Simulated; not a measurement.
# C₂H₅AlFN: one molecule under many settings, part 2 of 2

Gaussian basis; the settings change from run to run. Earlier steps stand in the parts before.

## Step 7: SVWN5/def2-SVP

Options: charge -1, multiplicity 2, restricted open-shell orbitals, atoms shaken by 0.08 Å, a point charge of 0.50 e beside it, relativity set to none, the search for lower states set to light.

in.yaml reads:

```yaml
crystal:
  periodic: [false, false, false]
  atoms:
    - {symbol: N, position_ang: [-0.321342, 1.040998, 1.641791]}
    - {symbol: C, position_ang: [-0.548620, 0.125806, 0.468140]}
    - {symbol: C, position_ang: [0.628608, -0.004870, -0.208505]}
    - {symbol: Al, position_ang: [0.511883, -1.261569, -1.659719]}
    - {symbol: F, position_ang: [-1.139237, -1.775303, -1.959482]}
    - {symbol: H, position_ang: [0.421538, 1.605409, 1.885809]}
    - {symbol: H, position_ang: [-1.337180, 1.426025, 1.992618]}
    - {symbol: H, position_ang: [-1.353013, -0.267012, 0.247055]}
    - {symbol: H, position_ang: [1.529883, 0.524438, 0.158490]}
    - {symbol: H, position_ang: [1.578147, -1.674341, -2.793371]}
basis:
  gaussian: {orbitals: def2-SVP, point_charges: [{charge: 0.50, position_ang: [5.209, 0.337, 0.022]}]}
total_charge: -1
magnetization: {spin_polarized: false, initial_magnetization: 1}
hamiltonian: {xc: {name: SVWN5}, pseudopotentials: {relativity: none}}
scf: {lower_state_search: light}
```

On the command line:

```sh
dft run in.yaml --threads 4 --pin off --events-out ev --progress --plain --max-ram 10444MiB
```

Output:

```text
Functional definition: SVWN5
  name "SVWN5"
  cite "Dirac, Proc. Camb. Phil. Soc. 26, 376 (1930) doi:10.1017/S0305004100016108"
  cite "Slater, Phys. Rev. 81, 385 (1951) doi:10.1103/PhysRev.81.385"
  cite "Vosko, Wilk & Nusair, Can. J. Phys. 58, 1200 (1980) doi:10.1139/p80-159"
  exchange = slater_x
  correlation = vwn5_c
1119 factors; their error is unknown
mean field evaluation 1: about -12864.3720 eV, gradient 5.8e1 eV
mean field evaluation 2: about -12789.6543 eV, gradient 1.4e2 eV
mean field evaluation 4: about -12872.1704 eV, gradient 2.5e1 eV
mean field evaluation 8: about -12874.5096 eV, gradient 3.6e-1 eV
mean field evaluation 16: about -12874.4427 eV, gradient 3.1e-4 eV
mean field evaluation 32: about -12872.8419 eV, gradient 3.5e0 eV
mean field evaluation 64: about -12871.3269 eV, gradient 1.1e1 eV
mean field -12874.44267220 eV, -473.1270415928 hartree, gradient 2.7e-5 eV, S^2 0.750000; 4 other end points of the search recorded, 0 dependent functions left out
reference -12874.44271041 eV, -473.1270429968 hartree; 24, 23 occupied and 75, 76 virtual orbitals, 1119 factors
Total energy: -12874.44271041 eV, -473.1270429968 hartree
```

It took 1.4 s on 4 threads of Arm Neoverse V2, shared host.

## Step 8: CAM-B3LYP/pcseg-2

Set apart from the defaults: a grid of angular degree 47.

in.yaml reads:

```yaml
crystal:
  periodic: [false, false, false]
  atoms:
    - {symbol: N, position_ang: [-0.400741, 1.059932, 1.675450]}
    - {symbol: C, position_ang: [-0.409210, 0.287801, 0.560141]}
    - {symbol: C, position_ang: [0.652069, -0.041856, -0.211099]}
    - {symbol: Al, position_ang: [0.427141, -1.181604, -1.706101]}
    - {symbol: F, position_ang: [-1.116036, -1.722838, -1.998587]}
    - {symbol: H, position_ang: [0.431363, 1.565522, 1.923385]}
    - {symbol: H, position_ang: [-1.263002, 1.378693, 2.075343]}
    - {symbol: H, position_ang: [-1.398136, -0.101308, 0.322889]}
    - {symbol: H, position_ang: [1.618475, 0.376333, 0.074712]}
    - {symbol: H, position_ang: [1.541276, -1.671773, -2.713032]}
basis:
  gaussian: {orbitals: pcseg-2, final_grid: {core_spheres: 20, valence_spheres: 16, degree: 47}}
hamiltonian: {xc: {name: CAM-B3LYP}}
```

Launched as before.

Output, cut to the lines that bear on the results:

```text
Functional definition: CAM-B3LYP
  name "CAM-B3LYP"
  cite "Yanai, Tew & Handy, Chem. Phys. Lett. 393, 51 (2004) doi:10.1016/j.cplett.2004.06.011"
  cite "Iikura, Tsuneda, Yanai & Hirao, J. Chem. Phys. 115, 3540 (2001) doi:10.1063/1.1383587"
  cite "Becke, Phys. Rev. A 38, 3098 (1988) doi:10.1103/PhysRevA.38.3098"
  cite "Lee, Yang & Parr, Phys. Rev. B 37, 785 (1988) doi:10.1103/PhysRevB.37.785"
  cite "Vosko, Wilk & Nusair, Can. J. Phys. 58, 1200 (1980) doi:10.1139/p80-159"
[...]
  # Exact exchange under (alpha + beta erf(omega r))/r, Becke's under what is left of 1/r.
[...]
1150 factors; their error is unknown
304 factors; integrals over basis functions are off by at most 2.8e-5 eV
[...]
mean field -12961.82268918 eV, -476.3381979884 hartree, gradient 8.0e-5 eV, S^2 0.000000; 0 other end points of the search recorded, 0 dependent functions left out
reference -12961.82283232 eV, -476.3382032486 hartree; 23, 23 occupied and 201, 201 virtual orbitals, 1150 factors
Total energy: -12961.82283232 eV, -476.3382032486 hartree
```

It took 3.5 s on 4 threads of Arm Neoverse V2, shared host; peak memory 0.47 GiB.

## Step 9: SVWN5/def2-SVPD

in.yaml: that of step 8 with these lines changed.

```diff
@@ -14,3 +14,4 @@
 basis:
-  gaussian: {orbitals: pcseg-2, final_grid: {core_spheres: 20, valence_spheres: 16, degree: 47}}
-hamiltonian: {xc: {name: CAM-B3LYP}}
+  gaussian: {orbitals: def2-SVPD}
+hamiltonian: {xc: {name: SVWN5}}
+output: {forces: true}
```

The command is unchanged.

Output, cut to the lines that bear on the results:

```text
Functional definition: SVWN5
  name "SVWN5"
  cite "Dirac, Proc. Camb. Phil. Soc. 26, 376 (1930) doi:10.1017/S0305004100016108"
  cite "Slater, Phys. Rev. 81, 385 (1951) doi:10.1103/PhysRev.81.385"
  cite "Vosko, Wilk & Nusair, Can. J. Phys. 58, 1200 (1980) doi:10.1139/p80-159"
[...]
1247 factors; their error is unknown
[...]
mean field -12876.74001542 eV, -473.2114673988 hartree, gradient 1.7e-5 eV, S^2 0.000000; 0 other end points of the search recorded, 0 dependent functions left out
[...]
reference -12876.74006486 eV, -473.2114692157 hartree; 23, 23 occupied and 124, 124 virtual orbitals, 1247 factors
Total energy: -12876.74006486 eV, -473.2114692157 hartree
Atom 0 at    -0.400741     1.059932     1.675450 Å, force     0.005687    -0.505368    -0.626755 eV/Å
Atom 1 at    -0.409210     0.287801     0.560141 Å, force     0.143901     0.254550     0.434648 eV/Å
Atom 2 at     0.652069    -0.041856    -0.211099 Å, force    -0.132989    -0.313612    -0.401744 eV/Å
Atom 3 at     0.427141    -1.181604    -1.706101 Å, force     0.688190     0.323384     0.234080 eV/Å
Atom 4 at    -1.116036    -1.722838    -1.998587 Å, force    -0.721186    -0.229388    -0.102235 eV/Å
Atom 5 at     0.431363     1.565522     1.923385 Å, force     0.628267     0.349498     0.233683 eV/Å
Atom 6 at    -1.263002     1.378693     2.075343 Å, force    -0.617816     0.210073     0.359544 eV/Å
Atom 7 at    -1.398136    -0.101308     0.322889 Å, force    -0.600389    -0.237039    -0.160897 eV/Å
Atom 8 at     1.618475     0.376333     0.074712 Å, force     0.531152     0.211609     0.138538 eV/Å
Atom 9 at     1.541276    -1.671773    -2.713032 Å, force     0.075182    -0.063707    -0.108862 eV/Å
Dipole moment:     0.058424     0.585585     0.649975 e Å
```

Wall time 0.9 s (4 threads of Arm Neoverse V2, shared host).

Largest force 0.805 eV/Å, dipole 4.21 D.

## Step 10: PBE0/def2-SVP

Set apart from the defaults: the search for lower states set to full.

in.yaml: that of step 9 with these lines changed.

```diff
@@ -14,4 +14,5 @@
 basis:
-  gaussian: {orbitals: def2-SVPD}
-hamiltonian: {xc: {name: SVWN5}}
+  gaussian: {orbitals: def2-SVP}
+hamiltonian: {xc: {name: PBE0}}
+scf: {lower_state_search: full}
 output: {forces: true}
```

Launched as before.

Output, cut to the lines that bear on the results:

```text
Functional definition: PBE0
  name "PBE0"
  cite "Adamo & Barone, J. Chem. Phys. 110, 6158 (1999) doi:10.1063/1.478522"
  cite "Perdew, Burke & Ernzerhof, Phys. Rev. Lett. 77, 3865 (1996) doi:10.1103/PhysRevLett.77.3865"
  parent pbe
[...]
981 factors; integrals over basis functions are off by at most 1.1e-3 eV
[...]
mean field -12943.93804250 eV, -475.6809493456 hartree, gradient 2.3e-5 eV, S^2 0.000000; 0 other end points of the search recorded, 0 dependent functions left out
[...]
reference -12943.93807241 eV, -475.6809504447 hartree; 23, 23 occupied and 76, 76 virtual orbitals, 981 factors
Total energy: -12943.93807241 eV, -475.6809504447 hartree
Atom 0 at    -0.400741     1.059932     1.675450 Å, force    -0.034833    -0.183569    -0.175229 eV/Å
Atom 1 at    -0.409210     0.287801     0.560141 Å, force    -0.040527     0.211120     0.353184 eV/Å
Atom 2 at     0.652069    -0.041856    -0.211099 Å, force     0.132348    -0.195417    -0.322778 eV/Å
Atom 3 at     0.427141    -1.181604    -1.706101 Å, force     0.404912     0.105323     0.024609 eV/Å
Atom 4 at    -1.116036    -1.722838    -1.998587 Å, force    -0.444066    -0.153604    -0.081022 eV/Å
Atom 5 at     0.431363     1.565522     1.923385 Å, force     0.248831     0.145807     0.094769 eV/Å
Atom 6 at    -1.263002     1.378693     2.075343 Å, force    -0.261048     0.097947     0.144972 eV/Å
Atom 7 at    -1.398136    -0.101308     0.322889 Å, force    -0.311312    -0.119422    -0.075755 eV/Å
Atom 8 at     1.618475     0.376333     0.074712 Å, force     0.268534     0.113703     0.077495 eV/Å
Atom 9 at     1.541276    -1.671773    -2.713032 Å, force     0.037161    -0.021890    -0.040245 eV/Å
Dipole moment:     0.002806     0.582733     0.651947 e Å
```

Run time: 1.1 s. Hardware: 4 threads of Arm Neoverse V2, shared host.

Largest force 0.477 eV/Å, dipole 4.20 D.

## Step 11: The runs in one table

```tsv
level	charge	multiplicity	geometry	functions	energy (eV)	time
revPBE0/cc-pVTZ-DK	1	2	scaled, point charge	224	-12962.063	17 s
BHLYP/aug-pcseg-2	0	3	relaxed	349	-12957.561	4 s
wB97X/aug-cc-pVDZ	0	1	relaxed	164	-12959.995	6.5 s
PBEsol/6-31G	0	1	relaxed	59	-12911.080	0.7 s
rPW86-PBE/STO-3G	0	1	shaken	34	-12812.904	0.8 s
SVWN5/def2-SVP	-1	2	shaken, point charge	99	-12874.443	1.4 s
CAM-B3LYP/pcseg-2	0	1	relaxed	224	-12961.823	3.5 s
SVWN5/def2-SVPD	0	1	relaxed	147	-12876.740	0.9 s
PBE0/def2-SVP	0	1	relaxed	99	-12943.938	1.1 s
```

## Step 12: Outcome

What follows sums up all 2 parts.

```
                                         quantity                     value
                                             runs                         9
                                         quickest       PBEsol/6-31G, 0.7 s
                                          slowest  revPBE0/cc-pVTZ-DK, 17 s
spread of total energies, same state and geometry                   85.1 eV
                  dipole, same state and geometry            3.85 to 4.73 D
```

In words: revPBE0/cc-pVTZ-DK took 24 times as long as PBEsol/6-31G. The jobs differ in tasks and options as well as level. The totals spread over 85 eV; they can't be compared across methods or bases. At the PBE0-D4/def2-TZVP geometry and in the same state, runs without warnings or point charges leave forces up to 2.00 eV/Å (PBEsol/6-31G). At that geometry and state the dipole changes by 23 % between the lowest and highest value.
